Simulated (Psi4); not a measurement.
# H2Se (hydrogen selenide): a chain of runs

Aim: a structure relaxation (BLYP-D3(BJ)/cc-pVTZ), then vibrational wavenumbers, then a single-point energy (MP2/def2-TZVPP) of H2Se (hydrogen selenide). 

Program for the calculation: Psi4 1.11.

**The experiment to reproduce.**

NIST CCCBDB quotes, for the gas: dipole moment 0.63 D.

How close the calculation comes is told below.

## (1) The molecule

H2Se has 3 atoms, charge 0, and is taken as a singlet. SMILES: `[SeH2]`. All atoms were displaced at random from a relaxed shape. The run starts from this shape.

Bond lengths: Se1–H2 1.517 Å, Se1–H3 1.325 Å. Angles: H2–Se1–H3 93.3°.

## (2) A structure relaxation at BLYP-D3(BJ)/cc-pVTZ (density fitting with def2-universal-jkfit) (run 1)

The input, calc.inp:

```
memory 1.6 GB

molecule mol {
  0 1
  Se     0.551069    -0.299227     0.231079
  H      0.042954     1.125059     0.116636
  H     -0.478776    -0.801881    -0.433233
  units angstrom
}

set {
  geom_maxiter 60
  df_basis_scf def2-universal-jkfit
}

e = opt("blyp-d3bj2b/cc-pVTZ")
```

The run is started by

```console
$ psi4 calc.inp calc.out -n 1
```

calc.out:

```text
[...]
  Running in cs symmetry.
[...]
  Nuclear repulsion =   25.702525402637132
[...]
  Multiplicity = 1
[...]
  Nalpha       = 18
  Nbeta        = 18
[...]
    Number of basis functions: 71
[...]
   @DF-RKS iter   1: -2402.10240572042403   -1.57429e+00   3.32728e-02 DIIS/ADIIS
[...]
   @DF-RKS iter   7: -2402.82890476431976   -2.72848e-12   5.71972e-09 DIIS
[...]
  @DF-RKS Final Energy: -2402.82890476431976
   => Energetics <=
    Nuclear Repulsion Energy =             24.5117995793209857
    One-Electron Energy =               -3392.7915793560187012
    Two-Electron Energy =                1053.3073648818410675
    DFT Exchange-Correlation Energy =     -87.8545289097986597
    Empirical Dispersion Energy =          -0.0019609596645702
    VV10 Nonlocal Energy =                  0.0000000000000000
    Total Energy =                      -2402.8289047643197591
[...]
  -Total Gradient:
     Atom            X                  Y                   Z
    ------   -----------------  -----------------  -----------------
       1       -0.000011862543    -0.000063141776     0.000000000000
       2       -0.000008170910     0.000078868366     0.000000000000
       3        0.000019792067    -0.000015558179     0.000000000000
[...]
    Final optimized geometry and variables:
    Molecular point group: cs
    Full point group: Cs
    Geometry (in Angstrom), charge = 0, multiplicity = 1:
    SE           0.023688944564    -0.009761787406     0.000000000000
    H           -0.537018614079     1.363481457731     0.000000000000
    H           -1.341420593232    -0.589410491974     0.000000000000
    Psi4 run time: 0:00:18.37
[...]
```

The script printed:

```text
Optimizer: Optimization complete!
```

Wall time 20 s (1 thread of Intel Xeon 6975P-C (Granite Rapids), shared host); peak memory 0.81 GiB.

Steps, from the record of the run:

```
step  energy from the first frame kept (eV)  largest force (eV/Å)
   0                                 0.0000                4.8689
   1                                -0.3404                0.0848
   2                                -0.3409                0.0041
```

After the run. Bond lengths: Se1–H2 1.483 Å, Se1–H3 1.483 Å. Angles: H2–Se1–H3 90.8°.

## (3) The harmonic vibrations at BLYP-D3(BJ)/cc-pVTZ (density fitting with def2-universal-jkfit) (run 2)

The input, calc.in:

```
memory 1.6 GB

molecule mol {
  0 1
  Se     0.553156    -0.297593     0.232504
  H     -0.007033     1.067385     0.080147
  H     -0.594297    -0.873753    -0.509727
  symmetry c1
}

set t 298.15
set rotational_symmetry_number 2
set df_basis_scf def2-universal-jkfit

E, wfn = freq("blyp-d3bj/cc-pVTZ", return_wfn=True)
print_variables()
```

The run is started by

```console
$ psi4 -i calc.in -o calc.out -n 1
```

calc.out:

```text
[...]
  Running in c1 symmetry.
[...]
  Nuclear repulsion =   24.511804461101388
[...]
  Multiplicity = 1
[...]
  Nalpha       = 18
  Nbeta        = 18
[...]
    Number of basis functions: 71
[...]
   @DF-RKS iter   1: -2402.12000769188171   -1.65238e+00   2.49915e-02 DIIS/ADIIS
[...]
   @DF-RKS iter  10: -2402.82890476494185   -1.95541e-11   4.69787e-09 DIIS
[...]
  @DF-RKS Final Energy: -2402.82890476494185
   => Energetics <=
    Nuclear Repulsion Energy =             24.5117849188533725
    One-Electron Energy =               -3392.7915577473149824
    Two-Electron Energy =                1053.3073577591705998
    DFT Exchange-Correlation Energy =     -87.8545287360865501
    Empirical Dispersion Energy =          -0.0019609595642187
    VV10 Nonlocal Energy =                  0.0000000000000000
    Total Energy =                      -2402.8289047649418535
[...]
  -Total Gradient:
     Atom            X                  Y                   Z
    ------   -----------------  -----------------  -----------------
       1       -0.000011577275    -0.000063301499    -0.000000111069
       2       -0.000008222265     0.000079220104     0.000000123731
       3        0.000019558187    -0.000015750167    -0.000000012548
[...]
  ==> Harmonic Vibrational Analysis <==
[...]
  Freq [cm^-1]                1030.0629           2323.3195           2337.3866
[...]
  IR activ [km/mol]             2.7932             14.2436             14.0218
[...]
  Total E_0, Enthalpy at 0 [K]                                                        -2402.81594024 [Eh]
[...]
  Total H, Enthalpy at  298.15 [K]                                                    -2402.81213043 [Eh]
[...]
  Total G, Gibbs energy at  298.15 [K]                                                -2402.83705207 [Eh]
[...]
```

It took 76 s on 1 thread of Intel Xeon 6975P-C (Granite Rapids), shared host; peak memory 0.82 GiB.

## (4) A single-point energy at MP2/def2-TZVPP (density fitting, density fitting for correlation) (run 3)

The input, input.inp:

```
memory 1600 MB

molecule mol {
  0 1
  Se
  H 1 1.483304
  H 1 1.483076 2 90.79626
  units angstrom
  symmetry c1
}

set {
  num_frozen_docc 9
}

result = energy('mp2/def2-TZVPP')
```

The run is started by

```console
$ psi4 -n 1 input.inp input.out
```

input.out:

```text
[...]
  Running in c1 symmetry.
[...]
  Nuclear repulsion =   24.511803689154185
[...]
  Multiplicity = 1
[...]
  Nalpha       = 18
  Nbeta        = 18
[...]
    Number of basis functions: 76
[...]
   @DF-RHF iter   1: -2400.43315352480067   -2.47499e+00   2.33546e-02 ADIIS/DIIS
[...]
   @DF-RHF iter  10: -2401.00350207268093   -1.90994e-11   6.61242e-09 DIIS
[...]
    Orbital Energies [Eh]
    ---------------------
    Doubly Occupied:
       1A   -460.840528     2A    -60.644388     3A    -54.245320
       4A    -54.244779     5A    -54.243976     6A     -8.909733
       7A     -6.644437     8A     -6.641761     9A     -6.637016
      10A     -2.634850    11A     -2.633021    12A     -2.626818
      13A     -2.623598    14A     -2.623019    15A     -0.924163
      16A     -0.548365    17A     -0.476748    18A     -0.359143
[...]
  @DF-RHF Final Energy: -2401.00350207268093
   => Energetics <=
    Nuclear Repulsion Energy =             24.5118036891541848
    One-Electron Energy =               -3394.0272864788876177
    Two-Electron Energy =                 968.5119807170525519
    Total Energy =                      -2401.0035020726809307
[...]
 Multipole Moments:
 ------------------------------------------------------------------------------------
     Multipole            Electronic (a.u.)      Nuclear  (a.u.)        Total (a.u.)
 ------------------------------------------------------------------------------------
 L = 1.  Multiply by 2.5417464519 to convert [e a0] to [Debye]
 Dipole X            :          1.3349652           -1.5613890           -0.2264239
 Dipole Y            :          1.3168410           -1.5400793           -0.2232383
 Dipole Z            :         -0.0000000            0.0000000           -0.0000000
 Magnitude           :                                                    0.3179672
[...]
```

Wall time 1.7 s (1 thread of Intel Xeon 6975P-C (Granite Rapids), shared host); peak memory 0.23 GiB.

## (5) What came out

| quantity | value |
| --- | --- |
| run 1, BLYP-D3(BJ)/cc-pVTZ: total energy at the end | -2402.82890 Eh |
| run 1, BLYP-D3(BJ)/cc-pVTZ: dipole moment | 0.68 D |
| run 1, BLYP-D3(BJ)/cc-pVTZ: HOMO energy | -5.76 eV |
| run 1, BLYP-D3(BJ)/cc-pVTZ: LUMO energy | -0.88 eV |
| run 1, BLYP-D3(BJ)/cc-pVTZ: HOMO–LUMO gap | 4.89 eV |
| run 1, BLYP-D3(BJ)/cc-pVTZ: dispersion energy | -5.15 kJ/mol |
| run 2, BLYP-D3(BJ)/cc-pVTZ: lowest harmonic wavenumber | 1030 cm⁻¹ |
| run 2, BLYP-D3(BJ)/cc-pVTZ: highest harmonic wavenumber | 2337 cm⁻¹ |
| run 2, BLYP-D3(BJ)/cc-pVTZ: zero-point energy | 34.0 kJ/mol |
| run 2, BLYP-D3(BJ)/cc-pVTZ: ideal-gas entropy at 298.15 K (symmetry number 2 as used) | 52.5 cal/(mol K) |
| run 3, MP2/def2-TZVPP: total energy | -2401.29045 Eh |
| run 3, MP2/def2-TZVPP: HOMO energy (Hartree–Fock orbitals) | -9.77 eV |
| run 3, MP2/def2-TZVPP: LUMO energy (Hartree–Fock orbitals) | 3.28 eV |
| run 3, MP2/def2-TZVPP: HOMO–LUMO gap (Hartree–Fock orbitals) | 13.06 eV |
| run 3, MP2/def2-TZVPP: correlation energy (9 core orbitals frozen) | -286.9 mEh |

In words: The optimisation (run 1, BLYP-D3(BJ)/cc-pVTZ) took 3 steps and changed the energy by -0.341 eV. All 3 modes (run 2, BLYP-D3(BJ)/cc-pVTZ) are real, so the shape is a minimum at this level. At BLYP-D3(BJ)/cc-pVTZ: Experiment gives 0.63 D for the dipole moment (NIST CCCBDB), so the computed value is 0.05 D (8 %) too high.
